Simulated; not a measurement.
# SnSe: from bands to localised orbitals, part 3 of 4

Where do the localised orbitals of SnSe sit, how far are they spread, and how do the settings change that? The runs, in order: PBE, anion s p, 2×4×4; PBE, anion s p, 2×6×6; PBE, anion p, 2×4×4; PBE, all s p, disentangled, 2×4×4; r2SCAN, anion s p, 2×4×4; r2SCAN, anion p, 2×4×4 (level, trial orbitals, Wannier mesh).

Plane waves, PAW; no spin-orbit coupling unless a run is so named.

### 5 PBE, all s p, disentangled, 2×4×4

The COD entry's cell or inner coordinates are ideal or old and differ from later refinements, so a difference from it is no clean test against experiment.

input.yaml

```yaml
crystal:
  lattice:
    - [11.57949627, 0.0, 0.0]
    - [0.0, 4.127146062, 0.0]
    - [0.0, 0.0, 4.5666931555]
  atoms:
    - { symbol: Sn, position: [0.1187874251, 0.25, 0.112935463] }
    - { symbol: Sn, position: [0.3812125749, 0.75, 0.612935463] }
    - { symbol: Sn, position: [0.6187874251, 0.25, 0.387064537] }
    - { symbol: Sn, position: [0.8812125749, 0.75, 0.887064537] }
    - { symbol: Se, position: [0.3531524639, 0.25, 0.0119862543] }
    - { symbol: Se, position: [0.1468475361, 0.75, 0.5119862543] }
    - { symbol: Se, position: [0.8531524639, 0.25, 0.4880137457] }
    - { symbol: Se, position: [0.6468475361, 0.75, 0.9880137457] }
kpoints:
  mp_grid: { grid: [2, 6, 4] }
  band_path:
    path:
      - [[0.0, 0.0, 0.0], [0.5, 1.888741345827e-34, 9.66553399541e-34], [0.5, 0.5, 2.377217449564e-33], [-1.164326557611e-50, 0.5, 1.410664050023e-33], [0.0, 0.0, 0.0], [-1.332139501875e-50, -1.085672992919e-49, 0.5], [0.5, 1.888741345827e-34, 0.5], [0.5, 0.5, 0.5], [-4.489143195195e-49, 0.5, 0.5], [-1.332139501875e-50, -1.085672992919e-49, 0.5]]
      - [[0.5, 1.888741345827e-34, 9.66553399541e-34], [0.5, 1.888741345827e-34, 0.5]]
      - [[-1.164326557611e-50, 0.5, 1.410664050023e-33], [-4.489143195195e-49, 0.5, 0.5]]
      - [[0.5, 0.5, 2.377217449564e-33], [0.5, 0.5, 0.5]]
    npoints: 10
hamiltonian:
  xc: pbe
scf:
  occupations: { method: fixed }
  n_extra_bands: 32
output:
  forces: false
  stress: false
  eigenvalues: true
  wannier:
    kmesh: [2, 4, 4]
    projections:
      - { species: Se, l: s, shell: 4 }
      - { species: Se, l: p, shell: 4 }
      - { species: Sn, l: s, shell: 5 }
      - { species: Sn, l: p, shell: 5 }
    minimise: true
    write_hr: true
    conv_tol: 1.0e-08
    max_iter: 3000
    disentanglement: { window: [-17.48, 25.3], frozen_window: [0.52, 10.8] }
```

Started as:

```bash
> dft run input.yaml --threads 4 --pin off --max-ram 5529MiB --backend cpu --events-out ev --progress --plain --runs-dir out
```

Output:

```text
Warning: RAYON_NUM_THREADS=4 ignored (pool sized by the plan → 4); use --threads N
scf.n_extra_bands = 32 over 60 filled bands (N_el = 120.0): the run solves 92 bands
Engine: dft, aarch64-unknown-linux-gnu
Pseudopotentials: kind: paw
Pseudopotential: Sn, paw, valence charge 14, recommended cutoff 420 eV (normal), Sn.paw
Pseudopotential: Se, paw, valence charge 16, recommended cutoff 420 eV (normal), Se.paw
Functional definition: PBE
  parameter kappa = 0.804
  parameter beta = 0.06672455060314922
  exchange = pbe_x(kappa = kappa, mu = beta*pi^2/3)
  correlation = pbe_c(beta = beta)
Crystal: 8 atoms, lattice volume = 218.244 Å³
Basis set: ecut = 420 eV, 4269 PW (Γ)
Bands: 92, of which v1, the nominal top of the filled ones, is band 60 counted from 1 (59 counted from 0)
Symmetry: 8 space group operations
Space group: Pnma (ITA 62), of the structure as read, at distance tolerance 6.0e-5 Å
k-points: 24 of 48
Non-local potential: Sn, projectors of the file, l = 0: 2, l = 1: 2, l = 2: 2, l = 3: 2
Non-local potential: Se, projectors of the file, l = 0: 2, l = 1: 2, l = 2: 3, l = 3: 1
PAW form: soft (Blöchl's): semilocal exchange-correlation on the pseudo side does not see the compensation charge
PAW one-centre angular grid: Sn, 590 points (default); XC on 64 Gauss nodes
PAW one-centre angular grid: Se, 590 points (default); XC on 64 Gauss nodes
Initial density: superposition of atomic densities (neutral atoms: chi_scale 0, normalization atom), corrected by the library's trained network
Initial wavefunctions: pseudopotential atomic-orbital guess
Functional: x = pbe(κ = 0.804, μ = 0.2195149727645171), c = pbe(β = 0.06672455060314922)
SCF iter   1: F=—  HF=-45976.597597 eV  |F-HF|=—  |Δ(HF+E_count)|=         —  Δρ=1.35e-3  dr2=5.53e-3  ethr=1.77e-3  ⟨swp⟩=5.0  Hψ=7099  notcnv=0  defer=706
preconditioner: auto → Resta (q_TF=auto, 2.469 Å⁻¹)  ε∞=2.2  [insulator: Δε(μ)=0.777 eV  Ē_g=20.873 eV  n_scr=56 (ndim 8)  ℏωp=22.5 eV  f_vac=0.002  ε∞_Penn≈2.2]
SCF iter   2: F=—  HF=-45976.594618 eV  |F-HF|=—  |Δ(HF+E_count)|=   2.98e-3  Δρ=6.30e-4  dr2=6.99e-4  ethr=4.61e-6  ⟨swp⟩=2.1  Hψ=3578  notcnv=0  defer=714
SCF iter   3: F=—  HF=-45976.594907 eV  |F-HF|=—  |Δ(HF+E_count)|=   2.89e-4  Δρ=2.84e-4  dr2=1.28e-4  ethr=5.83e-7  ⟨swp⟩=2.0  Hψ=2605  notcnv=0  defer=714
SCF iter   4: F=—  HF=-45976.595039 eV  |F-HF|=—  |Δ(HF+E_count)|=   1.32e-4  Δρ=7.11e-5  dr2=9.86e-6  ethr=1.06e-7  ⟨swp⟩=2.1  Hψ=2986  notcnv=0  defer=683
SCF iter   5: F=—  HF=-45976.595100 eV  |F-HF|=—  |Δ(HF+E_count)|=   6.05e-5  Δρ=1.87e-5  dr2=1.01e-6  ethr=8.22e-9  ⟨swp⟩=2.0  Hψ=3031  notcnv=0  defer=619
SCF iter   6: F=-45976.595100 eV  HF=-45976.595100 eV  |F-HF|=1.08e-7  |Δ(HF+E_count)|=   1.36e-7  Δρ=7.04e-6  dr2=7.98e-8  ethr=8.33e-11  ⟨swp⟩=13.5  Hψ=14705  notcnv=0
SCF 1 converged in 6 iterations: F = -45976.595100 eV  dr2 = 7.98e-8
NSCF: frozen V_eff on 124 k-points
NSCF: frozen V_eff on 20 k-points
the Wannier pass solved 20 of the 32 points of its mesh, and has the states at the others by symmetry: states obtained by the crystal's operations at points that were solved too leave a residual of 3.24e-13 eV (read by the count's bands and the next), within 1.67e-5 eV
NSCF: frozen V_eff on 20 k-points
the Wannier pass solved 20 of the 32 points of its mesh, and has the states at the others by symmetry: states obtained by the crystal's operations at points that were solved too leave a residual of 4.24e-13 eV (read by the count's bands and the next), within 1.67e-5 eV
SCF converged after 6 iterations
Free energy (F): -45976.595100 eV
Harris-Foulkes:  -45976.595100 eV  (|F-HF|=1.08e-7)
Internal energy: -45976.595100 eV  (E = F + TS)
E sigma→0 (E₀):  -45976.595100 eV
Fermi energy:    8.515349 eV
--- Per-component energies (eV) ---
  E_band       = -1913.871571
  E_kinetic    = 1216.815256
  E_local      = -13507.349092  (includes V_loc(G=0)·N_el)
  E_nonlocal   = -2513.905584
  E_hartree    = 7099.148405
  E_xc         = -1949.910975
  E_vxc        = -779.253703  (∫ρ·V_xc dr)
  E_paw        = -24180.186209  (= ΣΔE_a)
  E_vpaw       = -528.467716  (= ΣTr[D̂ρ^β])
  E_aug_tail   = -0.002349  (compensation charges beyond the density's cutoff)
  E_ewald      = -12141.204550
  E_smearing   = -0.000000  (= −TS)
  E_closure    = -0.000000  (closes the sum)
  Σ components = -45976.595100   (vs F -45976.595100, Δ=0.00e0)
--- Band table (eV; the first three rows and the last of 24) ---
  k-point 0: bands = ["-38.6698", "-38.6697", "-38.6697", "-38.6697", "-38.6682", "-38.6681", "-38.6680", "-38.6680", "-38.6419", "-38.6418", "-38.6418", "-38.6417", "-38.6382", "-38.6381", "-38.6381", "-38.6380", "-38.6300", "-38.6299", "-38.6297", "-38.6297", "-12.6254", "-12.6123", "-12.6094", "-12.6033", "-12.6030", "-12.5999", "-12.5982", "-12.5954", "-12.5859", "-12.5819", "-12.5809", "-12.5754", "-12.5696", "-12.5695", "-12.5479", "-12.5450", "-12.5397", "-12.5376", "-12.5357", "-12.5283", "-5.0374", "-4.7394", "-4.0061", "-3.5863", "1.4989", "2.4717", "3.1684", "3.7692", "3.9751", "5.3311", "5.4766", "5.5147", "5.6818", "5.9474", "6.5909", "6.8490", "7.1802", "7.6348", "7.9678", "8.3494", "9.4910", "11.4174", "11.5037", "11.5581", "11.8114", "12.1585", "12.4862", "13.2461", "13.3161", "13.5817", "14.0787", "14.6474", "14.8196", "14.9299", "15.2592", "15.7219", "15.8305", "16.6979", "17.0746", "17.2331", "17.3527", "17.3748", "17.5352", "17.7941", "18.2159", "18.3785", "18.8480", "19.0805", "19.2737", "19.5249", "19.5419", "19.8392"]
  k-point 1: bands = ["-38.6698", "-38.6697", "-38.6697", "-38.6697", "-38.6681", "-38.6681", "-38.6680", "-38.6680", "-38.6419", "-38.6418", "-38.6418", "-38.6417", "-38.6382", "-38.6381", "-38.6381", "-38.6380", "-38.6299", "-38.6299", "-38.6298", "-38.6297", "-12.6222", "-12.6107", "-12.6107", "-12.6051", "-12.6036", "-12.6027", "-12.5986", "-12.5965", "-12.5812", "-12.5812", "-12.5764", "-12.5758", "-12.5704", "-12.5676", "-12.5481", "-12.5435", "-12.5419", "-12.5388", "-12.5346", "-12.5294", "-4.8083", "-4.5272", "-4.0238", "-3.6785", "0.9218", "2.0452", "2.1134", "2.9902", "4.1497", "5.7217", "5.8582", "6.2515", "6.4096", "6.6638", "6.7475", "7.2146", "7.4151", "7.6232", "8.2361", "8.4631", "9.8596", "10.0437", "10.9017", "11.0955", "11.4244", "11.8590", "12.0820", "12.3794", "13.1193", "13.1451", "13.4578", "13.9563", "14.4385", "15.2065", "15.6404", "15.9139", "16.2445", "16.2891", "17.0851", "17.4899", "18.0346", "18.3477", "18.7918", "19.0966", "19.3241", "19.4733", "19.5652", "19.9943", "20.0759", "20.7591", "21.0670", "21.1065"]
  k-point 2: bands = ["-38.6697", "-38.6697", "-38.6697", "-38.6697", "-38.6681", "-38.6681", "-38.6680", "-38.6680", "-38.6418", "-38.6418", "-38.6417", "-38.6417", "-38.6382", "-38.6382", "-38.6381", "-38.6381", "-38.6299", "-38.6299", "-38.6298", "-38.6298", "-12.6155", "-12.6155", "-12.6069", "-12.6069", "-12.6061", "-12.6061", "-12.5985", "-12.5985", "-12.5789", "-12.5789", "-12.5735", "-12.5735", "-12.5685", "-12.5685", "-12.5459", "-12.5459", "-12.5410", "-12.5410", "-12.5320", "-12.5320", "-4.3085", "-4.3085", "-4.0450", "-4.0450", "0.8544", "0.8544", "2.0894", "2.0894", "5.1197", "5.1197", "6.5956", "6.5956", "6.8965", "6.8965", "7.2945", "7.2945", "7.8131", "7.8131", "8.5153", "8.5153", "10.0048", "10.0048", "10.4891", "10.4891", "10.6966", "10.6966", "11.3672", "11.3672", "12.1188", "12.1188", "14.4079", "14.4079", "16.0918", "16.0918", "16.5181", "16.5181", "16.9188", "16.9188", "17.5084", "17.5084", "18.1852", "18.1852", "18.5354", "18.5354", "19.1263", "19.1263", "20.0419", "20.0419", "20.4254", "20.4254", "20.7224", "20.7224"]
  k-point 23: bands = ["-38.6698", "-38.6698", "-38.6698", "-38.6698", "-38.6679", "-38.6679", "-38.6679", "-38.6679", "-38.6418", "-38.6418", "-38.6418", "-38.6418", "-38.6381", "-38.6381", "-38.6381", "-38.6381", "-38.6298", "-38.6298", "-38.6298", "-38.6298", "-12.6225", "-12.6225", "-12.6225", "-12.6225", "-12.5928", "-12.5928", "-12.5928", "-12.5928", "-12.5793", "-12.5793", "-12.5793", "-12.5793", "-12.5563", "-12.5563", "-12.5563", "-12.5563", "-12.5321", "-12.5321", "-12.5321", "-12.5321", "-3.7681", "-3.7681", "-3.7681", "-3.7681", "1.9223", "1.9223", "1.9223", "1.9223", "4.2901", "4.2901", "4.2901", "4.2901", "5.0598", "5.0598", "5.0598", "5.0598", "7.2378", "7.2378", "7.2378", "7.2378", "11.1592", "11.1592", "11.1592", "11.1592", "13.2632", "13.2632", "13.2632", "13.2632", "15.1777", "15.1777", "15.1777", "15.1777", "15.6766", "15.6766", "15.6766", "15.6766", "18.0947", "18.0947", "18.0947", "18.0947", "19.1590", "19.1590", "19.1590", "19.1590", "20.6708", "20.6708", "20.6708", "20.6708", "21.3096", "21.3096", "21.3096", "21.3096"]
Wannier search: line search 1 of at most 3000: gauge-dependent spread (as the search counts it) 20.8435775 Å², largest recent change 4.8e0 Å² and fall left 1.9e-2 Å² against conv_tol 1.0e-8 Å², 0 stops escaped
```

Run time: 69 s. Hardware: 4 threads of Arm Neoverse V1, shared host; peak memory 1.4 GiB.

wannier.win, as written (k points left out):

```
! dft wannier90 interface
! projections by site (counted from 0) and shell: 4 4S, 5 4S, 6 4S, 7 4S, 4 4P, 5 4P, 6 4P, 7 4P, 0 5S, 1 5S, 2 5S, 3 5S, 0 5P, 1 5P, 2 5P, 3 5P
! states of the run's bands (counted from 1): 1-28, 41-108
num_bands = 96
num_wann  = 32
num_iter  = 2000
conv_tol = 1e-8
conv_window = 5
dis_win_min = -17.48
dis_win_max = 25.3
dis_froz_min = 0.52
dis_froz_max = 10.8
dis_num_iter = 10000
guiding_centres = true
write_hr = true

begin unit_cell_cart
Ang
  11.57949627  0.0  0.0
  0.0  4.127146062  0.0
  0.0  0.0  4.5666931555
end unit_cell_cart

begin atoms_frac
Sn  0.1187874251  0.25  0.112935463
Sn  0.3812125749  0.75  0.612935463
Sn  0.6187874251  0.25  0.387064537
Sn  0.8812125749  0.75  0.887064537
Se  0.3531524639  0.25  0.0119862543
Se  0.1468475361  0.75  0.5119862543
Se  0.8531524639  0.25  0.4880137457
Se  0.6468475361  0.75  0.9880137457
end atoms_frac

mp_grid = 2 4 4
```

The windows are typed on the program's own energy scale, on which the last band filled by count tops at 8.64 eV.

The head of wannier.spreads.toml:

```toml
omega_i_ang2 = 42.82577756308342
omega_d_ang2 = 0.041304946400779134
omega_od_ang2 = 9.340093913639167
omega_total_ang2 = 52.207176423123364
least_projectability = 0.9119565462067174
b_vectors_match_mmn = true
n_iter = 42
converged = true
rejected_fitted_steps = 1
dis_converged = true
dis_n_iter = 168
dis_n_moved = 0
dis_level_miss = 0.01401106012519632
```

The functions (centres in Å, on-site energies from the top of the filled bands):

| n | x | y | z | spread (Å²) | on-site (eV) | nearest atoms | distance (Å) |
| --- | --- | --- | --- | --- | --- | --- | --- |
| 1 | 3.794 | 1.032 | -0.389 | 1.300 | -4.129 | Se5 | 0.53 |
| 2 | 1.996 | 3.095 | 1.894 | 1.300 | -4.129 | Se6 | 0.53 |
| 3 | 9.584 | 1.032 | 2.673 | 1.300 | -4.129 | Se7 | 0.53 |
| 4 | 7.785 | 3.095 | 4.956 | 1.300 | -4.129 | Se8 | 0.53 |
| 5 | 3.974 | 1.488 | 0.361 | 1.297 | -3.571 | Se5 | 0.56 |
| 6 | 4.665 | 1.032 | -0.072 | 1.334 | -3.604 | Se5 | 0.59 |
| 7 | 3.974 | 0.575 | 0.361 | 1.297 | -3.571 | Se5 | 0.56 |
| 8 | 1.815 | 2.639 | 2.644 | 1.297 | -3.571 | Se6 | 0.56 |
| 9 | 1.125 | 3.095 | 2.211 | 1.334 | -3.604 | Se6 | 0.59 |
| 10 | 1.815 | 3.552 | 2.644 | 1.297 | -3.571 | Se6 | 0.56 |
| 11 | 9.764 | 1.488 | 1.923 | 1.297 | -3.571 | Se7 | 0.56 |
| 12 | 10.455 | 1.032 | 2.356 | 1.334 | -3.604 | Se7 | 0.59 |
| 13 | 9.764 | 0.575 | 1.923 | 1.297 | -3.571 | Se7 | 0.56 |
| 14 | 7.605 | 3.552 | 4.206 | 1.297 | -3.571 | Se8 | 0.56 |
| 15 | 6.915 | 3.095 | 4.639 | 1.334 | -3.604 | Se8 | 0.59 |
| 16 | 7.605 | 2.639 | 4.206 | 1.297 | -3.571 | Se8 | 0.56 |
| 17 | 1.792 | 1.032 | 1.001 | 2.009 | -0.215 | Sn1 | 0.64 |
| 18 | 3.998 | 3.095 | 3.284 | 2.009 | -0.215 | Sn2 | 0.64 |
| 19 | 7.582 | 1.032 | 1.282 | 2.009 | -0.215 | Sn3 | 0.64 |
| 20 | 9.787 | 3.095 | 3.566 | 2.009 | -0.215 | Sn4 | 0.64 |
| 21 | 1.482 | 0.437 | 0.084 | 1.942 | 0.021 | Sn1 | 0.74 |
| 22 | 0.692 | 1.032 | 0.729 | 1.932 | -0.001 | Sn1 | 0.72 |
| 23 | 1.482 | 1.626 | 0.084 | 1.942 | 0.021 | Sn1 | 0.74 |
| 24 | 4.307 | 2.501 | 2.368 | 1.942 | 0.021 | Sn2 | 0.74 |
(8 more functions)

The largest hoppings ⟨m, 0|H|n, R⟩, one of each Hermitian pair (signs follow the phases of the functions):

| m | n | R | distance (Å) | t (eV) |
| --- | --- | --- | --- | --- |
| 1 | 6 | 0 0 0 | 0.93 | -2.830 |
| 3 | 12 | 0 0 0 | 0.93 | -2.830 |
| 2 | 9 | 0 0 0 | 0.93 | 2.830 |
| 4 | 15 | 0 0 0 | 0.93 | 2.830 |
| 3 | 11 | 0 0 0 | 0.90 | 2.826 |
| 4 | 14 | 0 0 0 | 0.90 | 2.826 |
| 2 | 10 | 0 0 0 | 0.90 | -2.826 |
| 1 | 7 | 0 0 0 | 0.90 | 2.826 |

Interpolated bands at the corners of the path, eV from the top of the filled bands (the lowest 24 left out):

| point | e25 | e26 | e27 | e28 | e29 | e30 | e31 | e32 |
| --- | --- | --- | --- | --- | --- | --- | --- | --- |
| Γ | 3.61 | 3.89 | 4.71 | 4.85 | 5.10 | 5.33 | 5.61 | 6.10 |
| X | 3.93 | 3.93 | 4.07 | 4.07 | 5.66 | 5.66 | 5.69 | 5.69 |
| S | 2.36 | 2.36 | 2.36 | 2.36 | 4.23 | 4.23 | 4.23 | 4.23 |
| Y | 1.96 | 1.96 | 2.79 | 2.79 | 3.68 | 3.68 | 5.17 | 5.17 |
| Γ | 3.61 | 3.89 | 4.71 | 4.85 | 5.10 | 5.33 | 5.61 | 6.10 |
| Z | 2.06 | 2.06 | 2.80 | 2.80 | 3.66 | 3.66 | 6.03 | 6.03 |
| U | 2.11 | 2.11 | 3.44 | 3.44 | 3.60 | 3.60 | 5.51 | 5.51 |
| R | 4.98 | 4.98 | 4.98 | 4.98 | 6.69 | 6.69 | 6.69 | 6.69 |
| T | 5.39 | 5.39 | 5.44 | 5.44 | 5.93 | 5.93 | 6.91 | 6.91 |
| Z | 2.06 | 2.06 | 2.80 | 2.80 | 3.66 | 3.66 | 6.03 | 6.03 |
| X | 3.93 | 3.93 | 4.07 | 4.07 | 5.66 | 5.66 | 5.69 | 5.69 |
| U | 2.11 | 2.11 | 3.44 | 3.44 | 3.60 | 3.60 | 5.51 | 5.51 |
| Y | 1.96 | 1.96 | 2.79 | 2.79 | 3.68 | 3.68 | 5.17 | 5.17 |
| T | 5.39 | 5.39 | 5.44 | 5.44 | 5.93 | 5.93 | 6.91 | 6.91 |
| S | 2.36 | 2.36 | 2.36 | 2.36 | 4.23 | 4.23 | 4.23 | 4.23 |
| R | 4.98 | 4.98 | 4.98 | 4.98 | 6.69 | 6.69 | 6.69 | 6.69 |

Along the path each interpolated band stays within 0.13, 0.11, 0.05, 0.02, 0.01, 0.01, 0.01, 0.01, 0.03, 0.04, 0.04, 0.04 and so on, 0.70 at most for the rest, eV of the nearest computed level, from the lowest band up; bands outside the frozen window needn't match, and between the mesh's points a coarse mesh lets the others stray too.

(Continued in part 4 of 4.)
